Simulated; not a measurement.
# F₃GaH₃P: single points with varied inputs

How do the results and run time of F₃GaH₃P respond when the settings are drawn wide?

Program: an electronic-structure code, Gaussian basis. Level of theory: the settings change from run to run. These are calculated values, not measurements.

## Step 1: The molecule

The geometry comes from an earlier relaxation with PBE0-D4 in a triple-zeta def2 set; it is a stationary point, not always the lowest conformer.

8 atoms, charge 0, spin multiplicity 1.

Atoms are counted from 1 here; the program's logs count them from 0.

Bond lengths: F1–P2 1.568 Å, P2–F3 1.602 Å, P2–F4 1.565 Å, Ga5–H6 1.567 Å, Ga5–H7 1.577 Å, Ga5–H8 1.565 Å. Angles: F1–P2–F3 96.1°, F1–P2–F4 97.8°, F3–P2–F4 96.8°, H6–Ga5–H7 119.0°, H6–Ga5–H8 121.5°, H7–Ga5–H8 119.2°.

Coordinates:

```mol
F3GaH3P
  3D, bonds by distance, orders not assigned

  8  6  0  0  0  0  0  0  0  0999 V2000
    1.7948   -1.3692    2.0487 F   0  0
    1.5069   -0.2600    0.9790 P   0  0
   -0.0513   -0.5892    0.8089 F   0  0
    2.0013   -1.0460   -0.2808 F   0  0
   -1.3106    0.7903   -0.8654 Ga  0  0
   -2.2800    1.4202    0.1920 H   0  0
    0.0841    1.4773   -1.1290 H   0  0
   -1.7453   -0.4233   -1.7534 H   0  0
  1  2  8  0
  2  3  8  0
  2  4  8  0
  5  6  8  0
  5  7  8  0
  5  8  8  0
M  END
```

## Step 2: LC-wPBE/def2-TZVPP

Options: high accuracy.

Input file in.yaml:

```yaml
crystal:
  periodic: [false, false, false]
  atoms:
    - {symbol: F, position_ang: [1.794798, -1.369223, 2.048663]}
    - {symbol: P, position_ang: [1.506915, -0.259992, 0.979021]}
    - {symbol: F, position_ang: [-0.051271, -0.589180, 0.808950]}
    - {symbol: F, position_ang: [2.001281, -1.046041, -0.280792]}
    - {symbol: Ga, position_ang: [-1.310603, 0.790284, -0.865374]}
    - {symbol: H, position_ang: [-2.279965, 1.420187, 0.191961]}
    - {symbol: H, position_ang: [0.084124, 1.477260, -1.128993]}
    - {symbol: H, position_ang: [-1.745279, -0.423295, -1.753425]}
basis:
  gaussian: {orbitals: def2-TZVPP}
hamiltonian: {xc: {name: LC-wPBE}}
accuracy: high
```

Started as:

```sh
$ dft run in.yaml --threads 4 --pin off --events-out ev --progress --plain --max-ram 10444MiB
```

The program printed:

```text
Functional definition: LC-wPBE
  name "LC-wPBE"
  cite "Vydrov & Scuseria, J. Chem. Phys. 125, 234109 (2006) doi:10.1063/1.2409292"
  cite "Heyd & Scuseria, J. Chem. Phys. 120, 7274 (2004) doi:10.1063/1.1668634"
  cite "Ernzerhof & Perdew, J. Chem. Phys. 109, 3313 (1998) doi:10.1063/1.476928"
  cite "Perdew, Burke & Ernzerhof, Phys. Rev. Lett. 77, 3865 (1996) doi:10.1103/PhysRevLett.77.3865"
  parent pbe
  parameter omega = 0.4/bohr
  exchange = pbe_x_sr(omega) + exact_x_lr(omega)
  correlation = pbe_c
3799 factors; integrals over basis functions are off by at most 3.2e-8 eV
734 factors; integrals over basis functions are off by at most 2.1e-9 eV
mean field evaluation 1: about -69854.8151 eV, gradient 5.3e1 eV
mean field evaluation 2: about -69854.5424 eV, gradient 6.1e1 eV
mean field evaluation 4: about -69858.5779 eV, gradient 7.8e-1 eV
mean field evaluation 8: about -69858.5772 eV, gradient 1.5e-1 eV
mean field evaluation 16: about -69858.5773 eV, gradient 3.1e-5 eV
mean field -69858.57726911 eV, -2567.2553627953 hartree, gradient 8.6e-8 eV, S^2 0.000000; 0 other end points of the search recorded, 0 dependent functions left out
reference -69858.57726911 eV, -2567.2553627953 hartree; 38, 38 occupied and 187, 187 virtual orbitals, 3799 factors
Total energy: -69858.57726911 eV, -2567.2553627953 hartree
```

It took 10 s on 4 threads of Arm Neoverse V1, shared host; peak memory 1.4 GiB.

## Step 3: B97M-V/pcseg-2

Options: charge +1, multiplicity 2, restricted open-shell orbitals, the search for lower states set to off.

in.yaml, as its differences from that of step 2:

```diff
@@ -12,4 +12,7 @@
 basis:
-  gaussian: {orbitals: def2-TZVPP}
-hamiltonian: {xc: {name: LC-wPBE}}
-accuracy: high
+  gaussian: {orbitals: pcseg-2}
+total_charge: 1
+magnetization: {spin_polarized: false, initial_magnetization: 1}
+hamiltonian: {xc: {name: B97M-V}}
+scf: {lower_state_search: off}
+output: {forces: true}
```

Launched as before.

The program printed, cut to the lines that bear on the results:

```text
Functional definition: B97M-V
  name "B97M-V"
  cite "Mardirossian & Head-Gordon, J. Chem. Phys. 142, 074111 (2015) doi:10.1063/1.4907719"
  cite "Becke, J. Chem. Phys. 107, 8554 (1997) doi:10.1063/1.475007"
  cite "Vydrov & Van Voorhis, J. Chem. Phys. 133, 244103 (2010) doi:10.1063/1.3521275"
  # Of w^i u^j: cxij and so on, Table III.
[...]
  gx(w, u) = cx00 + cx01*u + cx02*u^2 + (cx10 + cx11*u)*w
  gss(w, u) = css00 + css02*u^2 + css10*w + (css32*w^3 + css42*w^4)*u^2
  gos(w, u) = cos00 + cos01*u + cos03*u^3 + cos10*w + cos32*w^3*u^2
[...]
      + integral(e_c_pw_mod_opposite_spin*gos(b97_w_opposite, b97_u_opposite)) + vv10(b, c)
[...]
1263 factors; their error is unknown
[...]
mean field -69846.87183845 eV, -2566.8251961530 hartree, gradient 1.5e-6 eV, S^2 0.750000; 0 other end points of the search recorded, 0 dependent functions left out
[...]
Total energy: -69846.87191285 eV, -2566.8251988870 hartree
Atom 0 at     1.794798    -1.369223     2.048663 Å, force    -0.076725     1.302184    -0.598346 eV/Å
Atom 1 at     1.506915    -0.259992     0.979021 Å, force     0.090470    -2.703670    -0.077645 eV/Å
Atom 2 at    -0.051271    -0.589180     0.808950 Å, force     0.213775     0.562409    -0.113752 eV/Å
Atom 3 at     2.001281    -1.046041    -0.280792 Å, force    -0.190768     0.923508     0.662448 eV/Å
Atom 4 at    -1.310603     0.790284    -0.865374 Å, force     0.615268    -1.013809    -1.195961 eV/Å
Atom 5 at    -2.279965     1.420187     0.191961 Å, force    -0.404530     0.443098     0.510048 eV/Å
Atom 6 at     0.084124     1.477260    -1.128993 Å, force     0.186403     0.532310     0.531443 eV/Å
Atom 7 at    -1.745279    -0.423295    -1.753425 Å, force    -0.433893    -0.046030     0.281765 eV/Å
Dipole moment:    -0.372732     0.662810    -0.091100 e Å
Checks for a lower state left out: stability, starts, cluster_reference, orbital_swaps, neighbouring_geometries, increment
```

Run time: 13 s. Hardware: 4 threads of Arm Neoverse V1, shared host; peak memory 0.32 GiB.

Largest force 2.706 eV/Å.

## Step 4: LC-wPBE/def2-TZVP

This run has a point charge of 0.50 e beside it.

in.yaml, as its differences from that of step 3:

```diff
@@ -12,7 +12,4 @@
 basis:
-  gaussian: {orbitals: pcseg-2}
-total_charge: 1
-magnetization: {spin_polarized: false, initial_magnetization: 1}
-hamiltonian: {xc: {name: B97M-V}}
-scf: {lower_state_search: off}
+  gaussian: {orbitals: def2-TZVP, point_charges: [{charge: 0.50, position_ang: [5.055, 0.615, 0.760]}]}
+hamiltonian: {xc: {name: LC-wPBE}}
 output: {forces: true}
```

Launched as before.

The program printed, cut to the lines that bear on the results:

```text
Functional definition: LC-wPBE
  name "LC-wPBE"
  cite "Vydrov & Scuseria, J. Chem. Phys. 125, 234109 (2006) doi:10.1063/1.2409292"
  cite "Heyd & Scuseria, J. Chem. Phys. 120, 7274 (2004) doi:10.1063/1.1668634"
  cite "Ernzerhof & Perdew, J. Chem. Phys. 109, 3313 (1998) doi:10.1063/1.476928"
  cite "Perdew, Burke & Ernzerhof, Phys. Rev. Lett. 77, 3865 (1996) doi:10.1103/PhysRevLett.77.3865"
  parent pbe
[...]
1238 factors; their error is unknown
359 factors; integrals over basis functions are off by at most 1.5e-5 eV
[...]
mean field -69858.44623777 eV, -2567.2505474824 hartree, gradient 3.1e-5 eV, S^2 0.000000; 0 other end points of the search recorded, 0 dependent functions left out
[...]
reference -69858.44623778 eV, -2567.2505474827 hartree; 38, 38 occupied and 158, 158 virtual orbitals, 1238 factors
Total energy: -69858.44623778 eV, -2567.2505474827 hartree
Atom 0 at     1.794798    -1.369223     2.048663 Å, force     0.064971     0.114103    -0.032215 eV/Å
Atom 1 at     1.506915    -0.259992     0.979021 Å, force    -0.660034    -0.381466     0.035699 eV/Å
Atom 2 at    -0.051271    -0.589180     0.808950 Å, force     0.462716     0.195647     0.097166 eV/Å
Atom 3 at     2.001281    -1.046041    -0.280792 Å, force     0.119912     0.023185    -0.048603 eV/Å
Atom 4 at    -1.310603     0.790284    -0.865374 Å, force    -0.221415     0.036053    -0.089385 eV/Å
Atom 5 at    -2.279965     1.420187     0.191961 Å, force     0.184060    -0.090382    -0.146924 eV/Å
Atom 6 at     0.084124     1.477260    -1.128993 Å, force    -0.099494    -0.097775     0.064114 eV/Å
Atom 7 at    -1.745279    -0.423295    -1.753425 Å, force     0.104708     0.179993     0.138449 eV/Å
Dipole moment:     0.025496     0.082760     0.109048 e Å
```

It took 2.5 s on 4 threads of Arm Neoverse V1, shared host; peak memory 0.35 GiB.

Largest force 0.763 eV/Å, dipole 0.67 D.

## Step 5: PBE-QIDH/6-31G

in.yaml, as its differences from that of step 4:

```diff
@@ -12,4 +12,4 @@
 basis:
-  gaussian: {orbitals: def2-TZVP, point_charges: [{charge: 0.50, position_ang: [5.055, 0.615, 0.760]}]}
-hamiltonian: {xc: {name: LC-wPBE}}
+  gaussian: {orbitals: 6-31G}
+hamiltonian: {xc: {name: PBE-QIDH}}
 output: {forces: true}
```

Same command.

The program printed, cut to the lines that bear on the results:

```text
Functional definition: PBE-QIDH
  name "PBE-QIDH"
  cite "Brémond, Sancho-García, Pérez-Jiménez & Adamo, J. Chem. Phys. 141, 031101 (2014) doi:10.1063/1.4890314"
  cite "Perdew, Burke & Ernzerhof, Phys. Rev. Lett. 77, 3865 (1996) doi:10.1103/PhysRevLett.77.3865"
[...]
715 factors; integrals over basis functions are off by at most 6.0e-4 eV
[...]
mean field -69811.03087741 eV, -2565.5080651285 hartree, gradient 7.4e-6 eV, S^2 0.000000; 0 other end points of the search recorded, 0 dependent functions left out
17 core orbitals not correlated: weight in the atoms' cores, before any rotation towards them, 1.000 or more for the frozen orbitals, at most 0.000 for the correlated occupied ones
reference -69811.03089209 eV, -2565.5080656680 hartree; 21, 21 occupied and 37, 37 virtual orbitals, 715 factors
second order -19.93336797 eV of doubles, -0.00000000 eV of singles
[...]
Total energy: -69817.67534808 eV, -2565.7522449218 hartree
Atom 0 at     1.794798    -1.369223     2.048663 Å, force     0.880794    -3.458513     3.253984 eV/Å
Atom 1 at     1.506915    -0.259992     0.979021 Å, force     1.585905     6.834765     1.182908 eV/Å
Atom 2 at    -0.051271    -0.589180     0.808950 Å, force    -3.985547    -0.678984    -0.681446 eV/Å
Atom 3 at     2.001281    -1.046041    -0.280792 Å, force     1.498541    -2.528030    -3.920177 eV/Å
Atom 4 at    -1.310603     0.790284    -0.865374 Å, force    -0.011721    -0.246211     0.186717 eV/Å
Atom 5 at    -2.279965     1.420187     0.191961 Å, force     0.006325     0.035168    -0.036491 eV/Å
Atom 6 at     0.084124     1.477260    -1.128993 Å, force     0.030133    -0.015677     0.039240 eV/Å
Atom 7 at    -1.745279    -0.423295    -1.753425 Å, force    -0.004430     0.057482    -0.024735 eV/Å
Dipole moment:     0.248029     0.305609     0.156804 e Å
```

Wall time 2.6 s (4 threads of Arm Neoverse V1, shared host).

Largest force 7.115 eV/Å, dipole 2.04 D.

## Step 6: BHLYP/aug-pcseg-2

Set apart from the defaults: the search for lower states set to off.

in.yaml, as its differences from that of step 5:

```diff
@@ -12,4 +12,5 @@
 basis:
-  gaussian: {orbitals: 6-31G}
-hamiltonian: {xc: {name: PBE-QIDH}}
+  gaussian: {orbitals: aug-pcseg-2}
+hamiltonian: {xc: {name: BHLYP}}
+scf: {lower_state_search: off}
 output: {forces: true}
```

The command is unchanged.

The program printed, cut to the lines that bear on the results:

```text
Functional definition: BHLYP
  name "BHLYP"
  cite "Becke, J. Chem. Phys. 98, 1372 (1993) doi:10.1063/1.464304"
  cite "Becke, Phys. Rev. A 38, 3098 (1988) doi:10.1103/PhysRevA.38.3098"
  cite "Lee, Yang & Parr, Phys. Rev. B 37, 785 (1988) doi:10.1103/PhysRevB.37.785"
[...]
1691 factors; their error is unknown
[...]
mean field -69869.65149971 eV, -2567.6623332637 hartree, gradient 5.0e-6 eV, S^2 0.000000; 0 other end points of the search recorded, 0 dependent functions left out
[...]
reference -69869.65172115 eV, -2567.6623414014 hartree; 38, 38 occupied and 278, 278 virtual orbitals, 1691 factors
Total energy: -69869.65172115 eV, -2567.6623414014 hartree
Atom 0 at     1.794798    -1.369223     2.048663 Å, force    -0.111032     0.350590    -0.395470 eV/Å
Atom 1 at     1.506915    -0.259992     0.979021 Å, force    -0.177183    -0.701090    -0.057679 eV/Å
Atom 2 at    -0.051271    -0.589180     0.808950 Å, force     0.550801     0.106537     0.019923 eV/Å
Atom 3 at     2.001281    -1.046041    -0.280792 Å, force    -0.195218     0.237098     0.460144 eV/Å
Atom 4 at    -1.310603     0.790284    -0.865374 Å, force    -0.055094    -0.000329    -0.023800 eV/Å
Atom 5 at    -2.279965     1.420187     0.191961 Å, force     0.082255    -0.048243    -0.095796 eV/Å
Atom 6 at     0.084124     1.477260    -1.128993 Å, force    -0.126964    -0.057774     0.020984 eV/Å
Atom 7 at    -1.745279    -0.423295    -1.753425 Å, force     0.032434     0.113211     0.071694 eV/Å
Dipole moment:     0.197178     0.144550     0.123767 e Å
Checks for a lower state left out: stability, starts, cluster_reference, orbital_swaps, neighbouring_geometries, increment
```

Run time: 7.5 s. Hardware: 4 threads of Arm Neoverse V1, shared host; peak memory 1.3 GiB.

Largest force 0.725 eV/Å, dipole 1.32 D.

## Step 7: RPA/pcseg-2

Set apart from the defaults: correlated electrons set to all, the search for lower states set to light.

in.yaml, as its differences from that of step 6:

```diff
@@ -12,5 +12,5 @@
 basis:
-  gaussian: {orbitals: aug-pcseg-2}
-hamiltonian: {xc: {name: BHLYP}}
-scf: {lower_state_search: off}
-output: {forces: true}
+  gaussian: {orbitals: pcseg-2}
+hamiltonian: {xc: {name: HF}}
+correlation: {method: rpa, electrons: all}
+scf: {lower_state_search: light}
```

Same command.

The program printed:

```text
Functional definition: HF
  name "HF"
  cite "Fock, Z. Phys. 61, 126 (1930) doi:10.1007/BF01340294"
  parent pbe
  exchange = exact_x
  correlation = 0
1292 factors; integrals over basis functions are off by at most 1.1e-3 eV
mean field evaluation 1: about -69774.2516 eV, gradient 4.1e1 eV
mean field evaluation 2: about -69774.3981 eV, gradient 4.1e1 eV
mean field evaluation 4: about -69777.4189 eV, gradient 3.1e0 eV
mean field evaluation 8: about -69777.4623 eV, gradient 2.0e-1 eV
mean field -69777.46257197 eV, -2564.2744526570 hartree, gradient 1.1e-6 eV, S^2 0.000000; 0 other end points of the search recorded, 0 dependent functions left out
reference -69777.46257197 eV, -2564.2744526570 hartree; 38, 38 occupied and 171, 171 virtual orbitals, 1292 factors
Total energy: -69814.67153273 eV, -2565.6418567438 hartree
```

It took 4.3 s on 4 threads of Arm Neoverse V1, shared host; peak memory 0.48 GiB.

## Step 8: RPA/cc-pVTZ

Set apart from the defaults: atoms shaken by 0.15 Å.

Input file in.yaml:

```yaml
crystal:
  periodic: [false, false, false]
  atoms:
    - {symbol: F, position_ang: [1.674644, -1.180307, 2.141761]}
    - {symbol: P, position_ang: [1.402896, -0.291977, 0.853125]}
    - {symbol: F, position_ang: [-0.142195, -0.695968, 0.647691]}
    - {symbol: F, position_ang: [2.146093, -1.343292, -0.113841]}
    - {symbol: Ga, position_ang: [-1.529643, 0.864953, -0.608444]}
    - {symbol: H, position_ang: [-2.117209, 1.194107, 0.038015]}
    - {symbol: H, position_ang: [-0.030069, 1.225663, -1.305271]}
    - {symbol: H, position_ang: [-1.491247, -0.415288, -1.384503]}
basis:
  gaussian: {orbitals: cc-pVTZ}
hamiltonian: {xc: {name: HF}}
correlation: {method: rpa}
```

Same command.

The program printed:

```text
Functional definition: HF
  name "HF"
  cite "Fock, Z. Phys. 61, 126 (1930) doi:10.1007/BF01340294"
  parent pbe
  exchange = exact_x
  correlation = 0
1269 factors; integrals over basis functions are off by at most 8.4e-4 eV
mean field evaluation 1: about -69765.3008 eV, gradient 4.2e1 eV
mean field evaluation 2: about -69765.4808 eV, gradient 4.2e1 eV
mean field evaluation 4: about -69768.6735 eV, gradient 3.2e0 eV
mean field evaluation 8: about -69768.7174 eV, gradient 2.4e-1 eV
mean field -69768.71783232 eV, -2563.9530894024 hartree, gradient 3.0e-6 eV, S^2 0.000000; 0 other end points of the search recorded, 0 dependent functions left out
17 core orbitals not correlated: weight in the atoms' cores, before any rotation towards them, 1.000 or more for the frozen orbitals, at most 0.000 for the correlated occupied ones
reference -69768.71783232 eV, -2563.9530894024 hartree; 21, 21 occupied and 171, 171 virtual orbitals, 1269 factors
Total energy: -69803.64002341 eV, -2565.2364562536 hartree
```

It took 3.2 s on 4 threads of Arm Neoverse V1, shared host; peak memory 0.46 GiB.

## Step 9: r2SCANh/STO-3G

Options: atoms shaken by 0.03 Å, density fitting with cc-pVTZ-jkfit.

Input file in.yaml:

```yaml
crystal:
  periodic: [false, false, false]
  atoms:
    - {symbol: F, position_ang: [1.805134, -1.357639, 2.011079]}
    - {symbol: P, position_ang: [1.549350, -0.233427, 0.976526]}
    - {symbol: F, position_ang: [-0.049127, -0.563831, 0.792165]}
    - {symbol: F, position_ang: [2.045413, -1.027073, -0.243241]}
    - {symbol: Ga, position_ang: [-1.313877, 0.829008, -0.854341]}
    - {symbol: H, position_ang: [-2.360339, 1.405033, 0.190695]}
    - {symbol: H, position_ang: [0.079628, 1.510786, -1.216301]}
    - {symbol: H, position_ang: [-1.732133, -0.472552, -1.795437]}
basis:
  gaussian: {orbitals: STO-3G, fitting: {mean_field: cc-pVTZ-jkfit}}
hamiltonian: {xc: {name: r2SCANh}}
```

The command is unchanged.

The program printed, cut to the lines that bear on the results:

```text
Functional definition: r2SCANh
  name "r2SCANh"
  cite "Bursch, Neugebauer, Ehlert & Grimme, J. Chem. Phys. 156, 134105 (2022) doi:10.1063/5.0086040"
  cite "Furness, Kaplan, Ning, Perdew & Sun, J. Phys. Chem. Lett. 11, 8208 (2020) doi:10.1021/acs.jpclett.0c02405"
  cite "Furness, Kaplan, Ning, Perdew & Sun, J. Phys. Chem. Lett. 11, 9248 (2020) doi:10.1021/acs.jpclett.0c03077"
  parent r2scan
[...]
655 factors; integrals over basis functions are off by at most 1.7e-2 eV
[...]
mean field -69024.97421953 eV, -2536.6210157597 hartree, gradient 7.0e-6 eV, S^2 0.000000; 7 other end points of the search recorded, 0 dependent functions left out
reference -69024.97422455 eV, -2536.6210159444 hartree; 38, 38 occupied and 7, 7 virtual orbitals, 655 factors
Total energy: -69024.97422455 eV, -2536.6210159444 hartree
```

Run time: 4.9 s. Hardware: 4 threads of Arm Neoverse V1, shared host.

## Step 10: PBE/x2c-TZVPPall

Options: multiplicity 3, atoms shaken by 0.15 Å.

Input file in.yaml:

```yaml
crystal:
  periodic: [false, false, false]
  atoms:
    - {symbol: F, position_ang: [1.804459, -1.329555, 2.216910]}
    - {symbol: P, position_ang: [1.358309, -0.365684, 0.805777]}
    - {symbol: F, position_ang: [-0.071560, -0.228283, 0.715277]}
    - {symbol: F, position_ang: [2.097482, -1.066681, -0.133051]}
    - {symbol: Ga, position_ang: [-1.264073, 0.727593, -0.857332]}
    - {symbol: H, position_ang: [-2.211455, 1.338576, 0.135350]}
    - {symbol: H, position_ang: [0.074818, 1.747095, -1.057225]}
    - {symbol: H, position_ang: [-1.574566, -0.132700, -1.760817]}
basis:
  gaussian: {orbitals: x2c-TZVPPall}
magnetization: {spin_polarized: true, initial_magnetization: 2}
hamiltonian: {xc: {name: PBE}}
output: {forces: true}
```

Same command.

The program printed, cut to the lines that bear on the results:

```text
Functional definition: PBE
  name "PBE"
  cite "Perdew, Burke & Ernzerhof, Phys. Rev. Lett. 77, 3865 (1996) doi:10.1103/PhysRevLett.77.3865"
  parent pbe
[...]
1301 factors; their error is unknown
[...]
mean field -70391.66207808 eV, -2586.8458681873 hartree, gradient 1.1e-5 eV, S^2 2.004185; 8 other end points of the search recorded, 0 dependent functions left out
[...]
reference -70391.66211979 eV, -2586.8458697198 hartree; 39, 37 occupied and 186, 188 virtual orbitals, 1301 factors
Total energy: -70391.66211979 eV, -2586.8458697198 hartree
Relativity: scalar
Atom 0 at     1.804459    -1.329555     2.216910 Å, force    -0.448037     1.344468    -1.335857 eV/Å
Atom 1 at     1.358309    -0.365684     0.805777 Å, force     2.990053     3.930069    10.538018 eV/Å
Atom 2 at    -0.071560    -0.228283     0.715277 Å, force    -7.256475    -0.465556     0.543329 eV/Å
Atom 3 at     2.097482    -1.066681    -0.133051 Å, force     5.765692    -5.707106    -8.380094 eV/Å
Atom 4 at    -1.264073     0.727593    -0.857332 Å, force     0.811824     4.724670     2.603622 eV/Å
Atom 5 at    -2.211455     1.338576     0.135350 Å, force    -0.381213     0.835903     0.717403 eV/Å
Atom 6 at     0.074818     1.747095    -1.057225 Å, force    -0.127248    -0.182496     0.267888 eV/Å
Atom 7 at    -1.574566    -0.132700    -1.760817 Å, force    -1.354597    -4.479953    -4.954309 eV/Å
Dipole moment:     0.417015    -0.107399     0.026695 e Å
```

Wall time 18 s (4 threads of Arm Neoverse V1, shared host); peak memory 0.69 GiB.

Largest force 11.664 eV/Å, dipole 2.07 D, ⟨S²⟩ 2.004.

## Step 11: All runs side by side

```tsv
level	charge	multiplicity	geometry	functions	energy (eV)	time
LC-wPBE/def2-TZVPP	0	1	relaxed	225	-69858.577	10 s
B97M-V/pcseg-2	1	2	relaxed	209	-69846.872	13 s
LC-wPBE/def2-TZVP	0	1	relaxed, point charge	196	-69858.446	2.5 s
PBE-QIDH/6-31G	0	1	relaxed	75	-69817.675	2.6 s
BHLYP/aug-pcseg-2	0	1	relaxed	316	-69869.652	7.5 s
RPA/pcseg-2	0	1	relaxed	209	-69814.672	4.3 s
RPA/cc-pVTZ	0	1	shaken	209	-69803.640	3.2 s
r2SCANh/STO-3G	0	1	shaken	45	-69024.974	4.9 s
PBE/x2c-TZVPPall	0	3	shaken	225	-70391.662	18 s
```

## Step 12: Results

```
                                         quantity                     value
                                             runs                         9
                                         quickest  LC-wPBE/def2-TZVP, 2.5 s
                                          slowest    PBE/x2c-TZVPPall, 18 s
spread of total energies, same state and geometry                   55.0 eV
                  dipole, same state and geometry            1.32 to 2.04 D
```

What this shows: PBE/x2c-TZVPPall took 7 times as long as LC-wPBE/def2-TZVP. The jobs differ in tasks and options as well as level. At the PBE0-D4/def2-TZVP geometry and in the same state, runs without warnings or point charges leave forces up to 7.12 eV/Å (PBE-QIDH/6-31G).
